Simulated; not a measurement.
**PBr (triplet): correlated methods under varied settings**

Aim: run PBr (triplet) at one geometry under a spread of methods and options, and see what each costs and gives.

The runs use an electronic-structure code, Gaussian basis; the settings change from run to run.

13 further runs of the same task are left out: 5 that didn't finish, 8 set aside as unsound or not needed.

## Step 1: The geometry

The geometry is a PBE0/def2-TZVPD stationary point (not a proven minimum) of the parent state, kept for this charge and spin. No spin-orbit coupling is included. The filled d shell of Br may be among the frozen orbitals whatever the setting's name suggests; the logs give the count.

2 atoms, charge 0, spin multiplicity 3.

Atoms are counted from 1 here; the program's logs count them from 0.

Bond lengths: P1–Br2 2.316 Å.

## Step 2: HF/6-31G*

Contents of in.yaml:

```yaml
crystal:
  periodic: [false, false, false]
  atoms:
    - {symbol: P, position_ang: [0.000000, 0.000000, 0.000000]}
    - {symbol: Br, position_ang: [0.000000, 0.000000, 2.316300]}
basis:
  gaussian: {orbitals: "6-31G*", point_charges: [{charge: 1.00, position_ang: [2.591, 0.330, -0.825]}]}
magnetization: {spin_polarized: false, initial_magnetization: 2}
hamiltonian: {xc: hf}
output: {orbitals: {seedname: orbitals}}
```

Run with:

```console
$ dft run in.yaml --threads 1 --pin off --events-out ev --progress --plain --max-ram 2393MiB
```

Output:

```text
Functional definition: HF
  name "HF"
  cite "Fock, Z. Phys. 61, 126 (1930) doi:10.1007/BF01340294"
  parent pbe
  exchange = exact_x
  correlation = 0
496 factors; integrals over basis functions are off by at most 9.0e-4 eV
mean field evaluation 1: about -79261.3239 eV, gradient 7.4e0 eV
mean field evaluation 2: about -79261.3468 eV, gradient 7.5e0 eV
mean field evaluation 4: about -79261.9141 eV, gradient 1.4e0 eV
mean field evaluation 8: about -79261.9475 eV, gradient 1.8e-1 eV
mean field evaluation 16: about -79256.1909 eV, gradient 2.3e1 eV
mean field -79261.94781132 eV, -2912.8228563880 hartree, gradient 1.9e-5 eV, S^2 2.000000; 0 other end points of the search recorded, 0 dependent functions left out
reference -79261.94781132 eV, -2912.8228563880 hartree; 26, 24 occupied and 28, 30 virtual orbitals, 496 factors
Total energy: -79261.94781132 eV, -2912.8228563880 hartree
```

It took 1.9 s on 1 thread of Intel Xeon at 2.50GHz, shared host.

## Step 3: BCCD on ROHF/aug-cc-pVDZ

Contents of in.yaml:

```yaml
crystal:
  periodic: [false, false, false]
  atoms:
    - {symbol: P, position_ang: [0.000000, 0.000000, 0.000000]}
    - {symbol: Br, position_ang: [0.000000, 0.000000, 2.316300]}
basis:
  gaussian: {orbitals: aug-cc-pVDZ}
magnetization: {spin_polarized: false, initial_magnetization: 2}
correlation: {method: bccd, electrons: outside_noble_gas, diis_vectors: 1}
output: {forces: true}
```

Same command.

Output:

```text
Functional definition: HF
  name "HF"
  cite "Fock, Z. Phys. 61, 126 (1930) doi:10.1007/BF01340294"
  parent pbe
  exchange = exact_x
  correlation = 0
673 factors; integrals over basis functions are off by at most 9.0e-4 eV
mean field evaluation 1: about -79269.3857 eV, gradient 8.6e0 eV
mean field evaluation 2: about -79269.3909 eV, gradient 8.7e0 eV
mean field evaluation 4: about -79270.0633 eV, gradient 1.7e0 eV
mean field evaluation 8: about -79270.0828 eV, gradient 1.6e-1 eV
mean field evaluation 16: about -79269.9393 eV, gradient 4.3e0 eV
mean field evaluation 32: about -79266.6040 eV, gradient 4.5e-2 eV
mean field evaluation 64: about -79266.6037 eV, gradient 1.5e-1 eV
mean field evaluation 96: about -79266.5921 eV, gradient 1.1e-1 eV
mean field -79270.08311533 eV, -2913.1218232964 hartree, gradient 1.0e-6 eV, S^2 2.000000; 1 other end points of the search recorded, 0 dependent functions left out
determinant -79270.08311533 eV, -2913.1218232964 hartree, with singles and doubles -79276.47605086 eV, -2913.3567593438 hartree
determinant -79266.60402959 eV, -2912.9939692536 hartree, with singles and doubles -79273.31660363 eV, -2913.2406517993 hartree
19 core orbitals not correlated: weight in the atoms' cores, before any rotation towards them, 1.000 or more for the frozen orbitals, at most 0.000 for the correlated occupied ones
reference -79270.08311533 eV, -2913.1218232964 hartree; 7, 5 occupied and 37, 39 virtual orbitals, 673 factors
second order -5.56598610 eV of doubles, -0.09190609 eV of singles
cycle   1  -6.38352106 eV  change   -1.1e-1 eV  update   1.9e-2
cycle   2  -6.38647340 eV  change   -3.0e-3 eV  update   5.3e-3
cycle   3  -6.38712428 eV  change   -6.5e-4 eV  update   2.4e-3
cycle   4  -6.38640065 eV  change    7.2e-4 eV  update   1.2e-3
cycle   5  -6.38667233 eV  change   -2.7e-4 eV  update   6.4e-4
cycle   6  -6.38637476 eV  change    3.0e-4 eV  update   4.2e-4
cycle   7  -6.38644266 eV  change   -6.8e-5 eV  update   2.6e-4
cycle   8  -6.38629167 eV  change    1.5e-4 eV  update   1.8e-4
cycle   9  -6.38633408 eV  change   -4.2e-5 eV  update   1.1e-4
cycle  10  -6.38627654 eV  change    5.8e-5 eV  update   8.0e-5
cycle  11  -6.38628893 eV  change   -1.2e-5 eV  update   5.0e-5
cycle  12  -6.38625733 eV  change    3.2e-5 eV  update   3.8e-5
cycle  13  -6.38626747 eV  change   -1.0e-5 eV  update   2.1e-5
cycle  14  -6.38625609 eV  change    1.1e-5 eV  update   1.6e-5
cycle  15  -6.38625867 eV  change   -2.6e-6 eV  update   1.0e-5
cycle  16  -6.38625222 eV  change    6.5e-6 eV  update   7.8e-6
cycle  17  -6.38625452 eV  change   -2.3e-6 eV  update   4.3e-6
cycle  18  -6.38625230 eV  change    2.2e-6 eV  update   3.3e-6
cycle  19  -6.38625273 eV  change   -4.3e-7 eV  update   2.1e-6
cycle  20  -6.38625151 eV  change    1.2e-6 eV  update   1.6e-6
the calculation of the forces begins
Total energy: -79276.46936685 eV, -2913.3565137108 hartree
Atom 0 at     0.000000     0.000000     0.000000 Å, force     0.000000     0.000000     0.918270 eV/Å
Atom 1 at     0.000000     0.000000     2.316300 Å, force     0.000000     0.000000    -0.918270 eV/Å
Dipole moment:     0.000000    -0.000000    -0.249458 e Å
```

Run time: 22 s. Hardware: 1 thread of Intel Xeon at 2.50GHz, shared host; peak memory 0.27 GiB.

From the report: correlation -6.3863 eV; largest double amplitude 0.05.

## Step 4: BCCD/aug-cc-pVDZ

Contents of in.yaml:

```yaml
crystal:
  periodic: [false, false, false]
  atoms:
    - {symbol: P, position_ang: [0.000000, 0.000000, 0.000000]}
    - {symbol: Br, position_ang: [0.000000, 0.000000, 2.316300]}
basis:
  gaussian: {orbitals: aug-cc-pVDZ, point_charges: [{charge: -0.50, position_ang: [4.313, 0.148, 0.285]}]}
magnetization: {spin_polarized: true, initial_magnetization: 2}
hamiltonian: {xc: {name: B3LYP}}
correlation: {method: bccd, electrons: outside_noble_gas}
scf: {lower_state_search: full}
output: {forces: true}
```

The command is unchanged.

Output:

```text
Functional definition: B3LYP
  name "B3LYP"
  cite "Stephens, Devlin, Chabalowski & Frisch, J. Phys. Chem. 98, 11623 (1994) doi:10.1021/j100096a001"
  cite "Becke, Phys. Rev. A 38, 3098 (1988) doi:10.1103/PhysRevA.38.3098"
  cite "Lee, Yang & Parr, Phys. Rev. B 37, 785 (1988) doi:10.1103/PhysRevB.37.785"
  cite "Vosko, Wilk & Nusair, Can. J. Phys. 58, 1200 (1980) doi:10.1139/p80-159"
  parameter a0 = 0.2
  parameter ax = 0.72
  parameter ac = 0.81
  exchange = (1 - a0 - ax)*slater_x + ax*b88_x + a0*exact_x
  correlation = (1 - ac)*vwn_rpa_c + ac*lyp_c
673 factors; integrals over basis functions are off by at most 9.0e-4 eV
mean field evaluation 1: about -79334.5765 eV, gradient 3.5e0 eV
mean field evaluation 2: about -79334.5788 eV, gradient 3.5e0 eV
mean field evaluation 4: about -79334.7375 eV, gradient 7.1e-1 eV
mean field evaluation 8: about -79334.7420 eV, gradient 3.2e-2 eV
mean field evaluation 16: about -79334.7421 eV, gradient 1.6e-5 eV
mean field evaluation 32: about -79334.7421 eV, gradient 6.7e-3 eV
mean field -79334.74205184 eV, -2915.4979953857 hartree, gradient 2.4e-6 eV, S^2 2.005770; 2 other end points of the search recorded, 0 dependent functions left out
19 core orbitals not correlated: weight in the atoms' cores, before any rotation towards them, 1.000 or more for the frozen orbitals, at most 0.000 for the correlated occupied ones
reference -79269.78865841 eV, -2913.1110022038 hartree; 7, 5 occupied and 37, 39 virtual orbitals, 673 factors
second order -5.81328517 eV of doubles, -0.23760121 eV of singles
cycle   1  -6.30588537 eV  change   -2.6e-1 eV  update   8.5e-2
cycle   2  -6.46275501 eV  change   -1.6e-1 eV  update   3.5e-2
cycle   3  -6.53229932 eV  change   -7.0e-2 eV  update   1.1e-2
cycle   4  -6.53665839 eV  change   -4.4e-3 eV  update   4.0e-3
cycle   5  -6.53730982 eV  change   -6.5e-4 eV  update   2.1e-3
cycle   6  -6.53735612 eV  change   -4.6e-5 eV  update   8.5e-4
cycle   7  -6.53737191 eV  change   -1.6e-5 eV  update   3.4e-4
cycle   8  -6.53743151 eV  change   -6.0e-5 eV  update   1.3e-4
cycle   9  -6.53741728 eV  change    1.4e-5 eV  update   5.3e-5
cycle  10  -6.53741087 eV  change    6.4e-6 eV  update   1.9e-5
cycle  11  -6.53741495 eV  change   -4.1e-6 eV  update   7.0e-6
cycle  12  -6.53741319 eV  change    1.8e-6 eV  update   3.5e-6
cycle  13  -6.53741414 eV  change   -9.5e-7 eV  update   1.7e-6
the calculation of the forces begins
Total energy: -79276.32607255 eV, -2913.3512477423 hartree
Atom 0 at     0.000000     0.000000     0.000000 Å, force     0.068088     0.002336     0.890055 eV/Å
Atom 1 at     0.000000     0.000000     2.316300 Å, force    -0.038381    -0.001317    -0.867480 eV/Å
Dipole moment:     0.126254     0.004332    -0.290448 e Å
```

It took 24 s on 1 thread of Intel Xeon at 2.50GHz, shared host; peak memory 0.27 GiB.

From the report: ⟨S²⟩ of the determinant 2.006 (pure triplet: 2.00); correlation -6.5374 eV; largest double amplitude 0.04.

## Step 5: HF/6-31G*

Contents of in.yaml:

```yaml
crystal:
  periodic: [false, false, false]
  atoms:
    - {symbol: P, position_ang: [0.000000, 0.000000, 0.000000]}
    - {symbol: Br, position_ang: [0.000000, 0.000000, 2.316300]}
basis:
  gaussian: {orbitals: "6-31G*", fitting: {mean_field: def2-universal-jkfit}}
magnetization: {spin_polarized: true, initial_magnetization: 2}
hamiltonian: {xc: hf}
output: {forces: true, orbitals: {seedname: orbitals}}
```

Launched as before.

Output:

```text
Functional definition: HF
  name "HF"
  cite "Fock, Z. Phys. 61, 126 (1930) doi:10.1007/BF01340294"
  parent pbe
  exchange = exact_x
  correlation = 0
394 factors; integrals over basis functions are off by at most 4.4e-2 eV
mean field evaluation 1: about -79261.2054 eV, gradient 7.4e0 eV
mean field evaluation 2: about -79261.7540 eV, gradient 3.2e0 eV
mean field evaluation 4: about -79261.9269 eV, gradient 7.2e-1 eV
mean field evaluation 8: about -79261.9399 eV, gradient 2.0e-5 eV
mean field -79261.93986896 eV, -2912.8225645120 hartree, gradient 2.0e-5 eV, S^2 2.021143; 0 other end points of the search recorded, 0 dependent functions left out
the calculation of the forces begins
reference -79261.93986896 eV, -2912.8225645120 hartree; 26, 24 occupied and 28, 30 virtual orbitals, 394 factors
Total energy: -79261.93986896 eV, -2912.8225645120 hartree
Atom 0 at     0.000000     0.000000     0.000000 Å, force    -0.000000     0.000000     1.357550 eV/Å
Atom 1 at     0.000000     0.000000     2.316300 Å, force     0.000000    -0.000000    -1.357550 eV/Å
Dipole moment:     0.000000    -0.000000    -0.385989 e Å
```

It took 2 s on 1 thread of Intel Xeon at 2.50GHz, shared host.

From the report: ⟨S²⟩ of the determinant 2.021 (pure triplet: 2.00).

## Step 6: MP2 on ROHF/cc-pVDZ

Contents of in.yaml:

```yaml
crystal:
  periodic: [false, false, false]
  atoms:
    - {symbol: P, position_ang: [0.000000, 0.000000, 0.000000]}
    - {symbol: Br, position_ang: [0.000000, 0.000000, 2.316300]}
basis:
  gaussian: {orbitals: cc-pVDZ}
magnetization: {spin_polarized: false, initial_magnetization: 2}
correlation: {method: mp2, electrons: valence}
```

The command is unchanged.

Output:

```text
Functional definition: HF
  name "HF"
  cite "Fock, Z. Phys. 61, 126 (1930) doi:10.1007/BF01340294"
  parent pbe
  exchange = exact_x
  correlation = 0
509 factors; integrals over basis functions are off by at most 1.3e-3 eV
mean field evaluation 1: about -79269.3364 eV, gradient 9.1e0 eV
mean field evaluation 2: about -79269.3801 eV, gradient 9.2e0 eV
mean field evaluation 4: about -79269.9442 eV, gradient 1.5e0 eV
mean field evaluation 8: about -79269.9647 eV, gradient 1.4e-1 eV
mean field -79269.96487999 eV, -2913.1174782277 hartree, gradient 1.3e-6 eV, S^2 2.000000; 0 other end points of the search recorded, 0 dependent functions left out
mean field evaluation 16: about -79269.3771 eV, gradient 7.3e0 eV
14 core orbitals not correlated: weight in the atoms' cores, before any rotation towards them, 1.000 or more for the frozen orbitals, at most 0.000 for the correlated occupied ones
reference -79269.96487999 eV, -2913.1174782277 hartree; 12, 10 occupied and 19, 21 virtual orbitals, 509 factors
second order -5.60223893 eV of doubles, -0.08884361 eV of singles
Total energy: -79275.65596254 eV, -2913.3266216537 hartree
```

Wall time 2.2 s (1 thread of Intel Xeon at 2.50GHz, shared host).

(Continued in part 2 of 2.)
